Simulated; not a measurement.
# C₄H₁₂N₂O₂W: one molecule under many settings

How do the results and run time of C₄H₁₂N₂O₂W respond when the settings are drawn wide?

The runs use an electronic-structure code, Gaussian basis; the settings change from run to run.

### 1 The relaxed structure

The structure was relaxed beforehand with PBE0-D4 in a triple-zeta def2 set. W takes a core potential in def2 sets; no spin-orbit term is included.

SMILES `C[N]=[W](=[N]C)([O]C)[O]C`, 21 atoms, charge 0, spin multiplicity 1.

Atoms are counted from 1 here; the program's logs count them from 0.

Bond lengths: C1–N2 1.417 Å, C1–H10 1.096 Å, C1–H11 1.096 Å, C1–H12 1.096 Å, N2–W3 1.754 Å, W3–N4 1.754 Å, W3–O6 1.894 Å, W3–O8 1.894 Å, N4–C5 1.417 Å, C5–H13 1.096 Å, C5–H14 1.096 Å, C5–H15 1.096 Å, O6–C7 1.400 Å, C7–H16 1.095 Å, C7–H17 1.095 Å, C7–H18 1.094 Å, O8–C9 1.400 Å, C9–H19 1.094 Å and more. Angles: N2–C1–H10 110.9°, N2–C1–H11 111.9°, N2–C1–H12 110.5°, H10–C1–H11 108.1°, H10–C1–H12 107.5°, H11–C1–H12 107.8°, C1–N2–W3 162.0°, N2–W3–N4 110.3°, N2–W3–O6 108.2°, N2–W3–O8 109.1°, N4–W3–O6 109.1°, N4–W3–O8 108.3°, O6–W3–O8 111.9°, W3–N4–C5 162.1°, N4–C5–H13 111.9°, N4–C5–H14 110.9°, N4–C5–H15 110.5°, H13–C5–H14 108.1° and more.

### 2 PBE/def2-mTZVP

This run has unrestricted orbitals, D4 dispersion.

in.yaml reads:

```yaml
crystal:
  periodic: [false, false, false]
  atoms:
    - {symbol: C, position_ang: [0.583228, 2.163277, -1.784567]}
    - {symbol: N, position_ang: [0.065563, 1.369326, -0.731704]}
    - {symbol: W, position_ang: [-0.287940, 0.001499, 0.308239]}
    - {symbol: N, position_ang: [0.719915, -1.367485, -0.124570]}
    - {symbol: C, position_ang: [1.728068, -2.164205, -0.720873]}
    - {symbol: O, position_ang: [0.084534, 0.503970, 2.095670]}
    - {symbol: C, position_ang: [0.567228, 1.655569, 2.728351]}
    - {symbol: O, position_ang: [-2.100001, -0.498766, 0.078346]}
    - {symbol: C, position_ang: [-2.768228, -1.655254, -0.341084]}
    - {symbol: H, position_ang: [-0.215528, 2.481146, -2.464416]}
    - {symbol: H, position_ang: [1.335118, 1.623610, -2.372049]}
    - {symbol: H, position_ang: [1.055903, 3.068295, -1.386830]}
    - {symbol: H, position_ang: [2.252604, -1.628679, -1.520772]}
    - {symbol: H, position_ang: [2.470378, -2.477331, 0.022243]}
    - {symbol: H, position_ang: [1.294135, -3.072016, -1.154824]}
    - {symbol: H, position_ang: [0.490988, 2.533939, 2.078868]}
    - {symbol: H, position_ang: [1.615681, 1.516937, 3.012461]}
    - {symbol: H, position_ang: [-0.015592, 1.837013, 3.636468]}
    - {symbol: H, position_ang: [-3.624648, -1.833116, 0.316344]}
    - {symbol: H, position_ang: [-2.113009, -2.532202, -0.311762]}
    - {symbol: H, position_ang: [-3.138396, -1.525538, -1.363531]}
basis:
  gaussian: {orbitals: def2-mTZVP}
magnetization: {spin_polarized: true, initial_magnetization: 0}
hamiltonian: {xc: {name: PBE}, dispersion: d4}
output: {forces: true}
```

The run is started by

```bash
dft run in.yaml --threads 4 --pin off --events-out ev --progress --plain --max-ram 46080MiB --backend cpu
```

What it wrote, cut to the lines that bear on the results:

```text
Functional definition: PBE
  name "PBE"
  cite "Perdew, Burke & Ernzerhof, Phys. Rev. Lett. 77, 3865 (1996) doi:10.1103/PhysRevLett.77.3865"
  parent pbe
[...]
2186 factors; their error is unknown
[...]
mean field -13237.35050984 eV, -486.4636586384 hartree, gradient 3.3e-5 eV, S^2 0.000000; 0 other end points of the search recorded, 0 dependent functions left out
[...]
reference -13237.35058071 eV, -486.4636612425 hartree; 40, 40 occupied and 194, 194 virtual orbitals, 2186 factors
Total energy: -13237.86799136 eV, -486.4826757331 hartree
Atom 0 at     0.583228     2.163277    -1.784567 Å, force     0.009757    -0.016908    -0.011232 eV/Å
Atom 1 at     0.065563     1.369326    -0.731704 Å, force     0.113416     0.780876    -0.469330 eV/Å
Atom 2 at    -0.287940     0.001499     0.308239 Å, force    -0.386632     0.004075     0.420314 eV/Å
Atom 3 at     0.719915    -1.367485    -0.124570 Å, force     0.456650    -0.783512    -0.149141 eV/Å
Atom 4 at     1.728068    -2.164205    -0.720873 Å, force     0.011691     0.017232    -0.012098 eV/Å
Atom 5 at     0.084534     0.503970     2.095670 Å, force    -0.028137    -0.307639     0.543359 eV/Å
Atom 6 at     0.567228     1.655569     2.728351 Å, force     0.086202     0.197108     0.070366 eV/Å
Atom 7 at    -2.100001    -0.498766     0.078346 Å, force    -0.539444     0.307141     0.064092 eV/Å
Atom 8 at    -2.768228    -1.655254    -0.341084 Å, force    -0.077341    -0.197903    -0.077790 eV/Å
Atom 9 at    -0.215528     2.481146    -2.464416 Å, force    -0.175007     0.097451    -0.186463 eV/Å
Atom 10 at     1.335118     1.623610    -2.372049 Å, force     0.193570    -0.105922    -0.169167 eV/Å
Atom 11 at     1.055903     3.068295    -1.386830 Å, force     0.119230     0.227877     0.067562 eV/Å
Atom 12 at     2.252604    -1.628679    -1.520772 Å, force     0.153138     0.104120    -0.206732 eV/Å
Atom 13 at     2.470378    -2.477331     0.022243 Å, force     0.199482    -0.096488     0.159410 eV/Å
Atom 14 at     1.294135    -3.072016    -1.154824 Å, force    -0.076752    -0.227756    -0.111535 eV/Å
Atom 15 at     0.490988     2.533939     2.078868 Å, force    -0.009267     0.248042    -0.143854 eV/Å
Atom 16 at     1.615681     1.516937     3.012461 Å, force     0.271262    -0.000494     0.089985 eV/Å
Atom 17 at    -0.015592     1.837013     3.636468 Å, force    -0.130862     0.065150     0.235126 eV/Å
Atom 18 at    -3.624648    -1.833116     0.316344 Å, force    -0.223503    -0.064405     0.149976 eV/Å
Atom 19 at    -2.113009    -2.532202    -0.311762 Å, force     0.143783    -0.247072    -0.001199 eV/Å
Atom 20 at    -3.138396    -1.525538    -1.363531 Å, force    -0.111235    -0.000973    -0.261647 eV/Å
Dipole moment:     0.169976    -0.001657    -0.180791 e Å
```

Run time: 7 s. Hardware: 4 threads of AMD EPYC 7R13, shared host.

Largest force 0.919 eV/Å, dipole 1.19 D, ⟨S²⟩ 0.000.

### 3 rPW86-PBE/def2-SVP

Edit in.yaml of step 2 so:

```diff
@@ -25,5 +25,3 @@
 basis:
-  gaussian: {orbitals: def2-mTZVP}
-magnetization: {spin_polarized: true, initial_magnetization: 0}
-hamiltonian: {xc: {name: PBE}, dispersion: d4}
-output: {forces: true}
+  gaussian: {orbitals: def2-SVP}
+hamiltonian: {xc: {name: rPW86-PBE}}
```

Launched as before.

What it wrote:

```text
Functional definition: rPW86-PBE
  name "rPW86-PBE"
  cite "Murray, Lee & Langreth, J. Chem. Theory Comput. 5, 2754 (2009) doi:10.1021/ct900365q"
  cite "Perdew, Burke & Ernzerhof, Phys. Rev. Lett. 77, 3865 (1996) doi:10.1103/PhysRevLett.77.3865"
  parent pbe
  exchange = rpw86_x
  correlation = pbe_c
2265 factors; their error is unknown
mean field evaluation 1: about -13228.5879 eV, gradient 1.3e2 eV
mean field evaluation 2: about -12996.5383 eV, gradient 3.2e2 eV
mean field evaluation 4: about -13260.8964 eV, gradient 4.9e1 eV
mean field evaluation 8: about -13265.6423 eV, gradient 1.3e0 eV
mean field evaluation 16: about -13265.5430 eV, gradient 7.6e-3 eV
mean field -13265.54302949 eV, -487.4997146258 hartree, gradient 1.0e-5 eV, S^2 0.000000; 0 other end points of the search recorded, 0 dependent functions left out
reference -13265.54320312 eV, -487.4997210064 hartree; 40, 40 occupied and 164, 164 virtual orbitals, 2265 factors
Total energy: -13265.54320312 eV, -487.4997210064 hartree
```

It took 8 s on 4 threads of AMD EPYC 7R13, shared host.

### 4 SVWN5/def2-mTZVPP

This run has charge +1, multiplicity 2, density fitting with def2-universal-jkfit.

Edit in.yaml of step 3 so:

```diff
@@ -25,3 +25,5 @@
 basis:
-  gaussian: {orbitals: def2-SVP}
-hamiltonian: {xc: {name: rPW86-PBE}}
+  gaussian: {orbitals: def2-mTZVPP, fitting: {mean_field: def2-universal-jkfit}}
+total_charge: 1
+magnetization: {spin_polarized: true, initial_magnetization: 1}
+hamiltonian: {xc: {name: SVWN5}}
```

The command is unchanged.

What it wrote:

```text
Functional definition: SVWN5
  name "SVWN5"
  cite "Dirac, Proc. Camb. Phil. Soc. 26, 376 (1930) doi:10.1017/S0305004100016108"
  cite "Slater, Phys. Rev. 81, 385 (1951) doi:10.1103/PhysRev.81.385"
  cite "Vosko, Wilk & Nusair, Can. J. Phys. 58, 1200 (1980) doi:10.1139/p80-159"
  exchange = slater_x
  correlation = vwn5_c
1051 factors; integrals over basis functions are off by at most 8.7e-1 eV
mean field evaluation 1: about -13101.2092 eV, gradient 1.1e2 eV
mean field evaluation 2: about -12874.5193 eV, gradient 2.5e2 eV
mean field evaluation 4: about -13132.5086 eV, gradient 5.7e1 eV
mean field evaluation 8: about -13145.2801 eV, gradient 1.3e1 eV
mean field evaluation 16: about -13146.1283 eV, gradient 1.6e-2 eV
mean field evaluation 32: about -13145.6562 eV, gradient 5.0e0 eV
mean field -13146.12830491 eV, -483.1113044397 hartree, gradient 2.3e-5 eV, S^2 0.754885; 6 other end points of the search recorded, 0 dependent functions left out
reference -13146.12835641 eV, -483.1113063322 hartree; 40, 39 occupied and 228, 229 virtual orbitals, 1051 factors
Total energy: -13146.12835641 eV, -483.1113063322 hartree
```

It took 13 s on 4 threads of AMD EPYC 7R13, shared host.

⟨S²⟩ 0.755.

### 5 B3LYP5/def2-SVPD

Edit in.yaml of step 4 so:

```diff
@@ -25,5 +25,4 @@
 basis:
-  gaussian: {orbitals: def2-mTZVPP, fitting: {mean_field: def2-universal-jkfit}}
-total_charge: 1
-magnetization: {spin_polarized: true, initial_magnetization: 1}
-hamiltonian: {xc: {name: SVWN5}}
+  gaussian: {orbitals: def2-SVPD}
+hamiltonian: {xc: {name: B3LYP5}}
+output: {forces: true}
```

The run is started by

```bash
dft run in.yaml --threads 4 --pin off --events-out ev --progress --plain --max-ram 46080MiB --backend cuda --devices 0, --max-vram 37GiB
```

What it wrote, cut to the lines that bear on the results:

```text
Functional definition: B3LYP5
  name "B3LYP5"
  cite "Stephens, Devlin, Chabalowski & Frisch, J. Phys. Chem. 98, 11623 (1994) doi:10.1021/j100096a001"
  cite "Becke, Phys. Rev. A 38, 3098 (1988) doi:10.1103/PhysRevA.38.3098"
  cite "Lee, Yang & Parr, Phys. Rev. B 37, 785 (1988) doi:10.1103/PhysRevB.37.785"
  cite "Vosko, Wilk & Nusair, Can. J. Phys. 58, 1200 (1980) doi:10.1139/p80-159"
[...]
2520 factors; their error is unknown
[...]
mean field -13231.36880664 eV, -486.2438351003 hartree, gradient 2.6e-5 eV, S^2 0.000000; 0 other end points of the search recorded, 0 dependent functions left out
[...]
reference -13231.36916974 eV, -486.2438484437 hartree; 40, 40 occupied and 257, 257 virtual orbitals, 2520 factors
Total energy: -13231.36916974 eV, -486.2438484437 hartree
Atom 0 at     0.583228     2.163277    -1.784567 Å, force     0.025872     0.038163    -0.054508 eV/Å
[...]
Atom 11 at     1.055903     3.068295    -1.386830 Å, force     0.118179     0.227276     0.078152 eV/Å
Atom 12 at     2.252604    -1.628679    -1.520772 Å, force     0.142011     0.112466    -0.196872 eV/Å
Atom 13 at     2.470378    -2.477331     0.022243 Å, force     0.193391    -0.086281     0.167724 eV/Å
Atom 14 at     1.294135    -3.072016    -1.154824 Å, force    -0.087215    -0.227176    -0.109650 eV/Å
Atom 15 at     0.490988     2.533939     2.078868 Å, force    -0.022115     0.197327    -0.146443 eV/Å
Atom 16 at     1.615681     1.516937     3.012461 Å, force     0.253527    -0.020862     0.078030 eV/Å
Atom 17 at    -0.015592     1.837013     3.636468 Å, force    -0.134739     0.058170     0.224151 eV/Å
Atom 18 at    -3.624648    -1.833116     0.316344 Å, force    -0.212216    -0.057237     0.152853 eV/Å
Atom 19 at    -2.113009    -2.532202    -0.311762 Å, force     0.147314    -0.196180     0.010955 eV/Å
Atom 20 at    -3.138396    -1.525538    -1.363531 Å, force    -0.097897     0.019351    -0.245154 eV/Å
Dipole moment:     0.160346    -0.001672    -0.170312 e Å
```

Run time: 6.5 s. Hardware: 1 × H100 (card shared with other runs) with 4 threads of AMD EPYC 7R13, shared host.

Largest force 0.534 eV/Å, dipole 1.12 D.

### 6 r2SCAN/def2-mTZVP

Edit in.yaml of step 5 so:

```diff
@@ -25,4 +25,4 @@
 basis:
-  gaussian: {orbitals: def2-SVPD}
-hamiltonian: {xc: {name: B3LYP5}}
+  gaussian: {orbitals: def2-mTZVP}
+hamiltonian: {xc: {name: r2SCAN}}
 output: {forces: true}
```

The run is started by

```bash
dft run in.yaml --threads 4 --pin off --events-out ev --progress --plain --max-ram 46080MiB --backend cpu
```

What it wrote, cut to the lines that bear on the results:

```text
Functional definition: r2SCAN
  name "r2SCAN"
  cite "Furness, Kaplan, Ning, Perdew & Sun, J. Phys. Chem. Lett. 11, 8208 (2020) doi:10.1021/acs.jpclett.0c02405"
  cite "Furness, Kaplan, Ning, Perdew & Sun, J. Phys. Chem. Lett. 11, 9248 (2020) doi:10.1021/acs.jpclett.0c03077"
  parent r2scan
[...]
2186 factors; their error is unknown
[...]
mean field -13244.37354808 eV, -486.7217505331 hartree, gradient 3.7e-5 eV, S^2 0.000000; 0 other end points of the search recorded, 0 dependent functions left out
[...]
reference -13244.37356753 eV, -486.7217512479 hartree; 40, 40 occupied and 194, 194 virtual orbitals, 2186 factors
Total energy: -13244.37356753 eV, -486.7217512479 hartree
Atom 0 at     0.583228     2.163277    -1.784567 Å, force     0.077386     0.088389    -0.146780 eV/Å
Atom 1 at     0.065563     1.369326    -0.731704 Å, force     0.053012     0.558347    -0.300607 eV/Å
[...]
Atom 11 at     1.055903     3.068295    -1.386830 Å, force     0.017401     0.034424     0.000775 eV/Å
Atom 12 at     2.252604    -1.628679    -1.520772 Å, force     0.034415     0.006936    -0.038033 eV/Å
Atom 13 at     2.470378    -2.477331     0.022243 Å, force     0.033726    -0.020260     0.016160 eV/Å
Atom 14 at     1.294135    -3.072016    -1.154824 Å, force    -0.002127    -0.033698    -0.016502 eV/Å
Atom 15 at     0.490988     2.533939     2.078868 Å, force    -0.002051     0.049558    -0.022676 eV/Å
Atom 16 at     1.615681     1.516937     3.012461 Å, force     0.042394     0.012745     0.019361 eV/Å
Atom 17 at    -0.015592     1.837013     3.636468 Å, force    -0.012640     0.013254     0.033033 eV/Å
Atom 18 at    -3.624648    -1.833116     0.316344 Å, force    -0.032025    -0.013209     0.015004 eV/Å
Atom 19 at    -2.113009    -2.532202    -0.311762 Å, force     0.022062    -0.048843    -0.000009 eV/Å
Atom 20 at    -3.138396    -1.525538    -1.363531 Å, force    -0.021837    -0.012259    -0.039278 eV/Å
Dipole moment:     0.169923    -0.001698    -0.180685 e Å
```

Wall time 8.5 s (4 threads of AMD EPYC 7R13, shared host).

Largest force 0.638 eV/Å, dipole 1.19 D.

(Continued in part 2 of 2.)
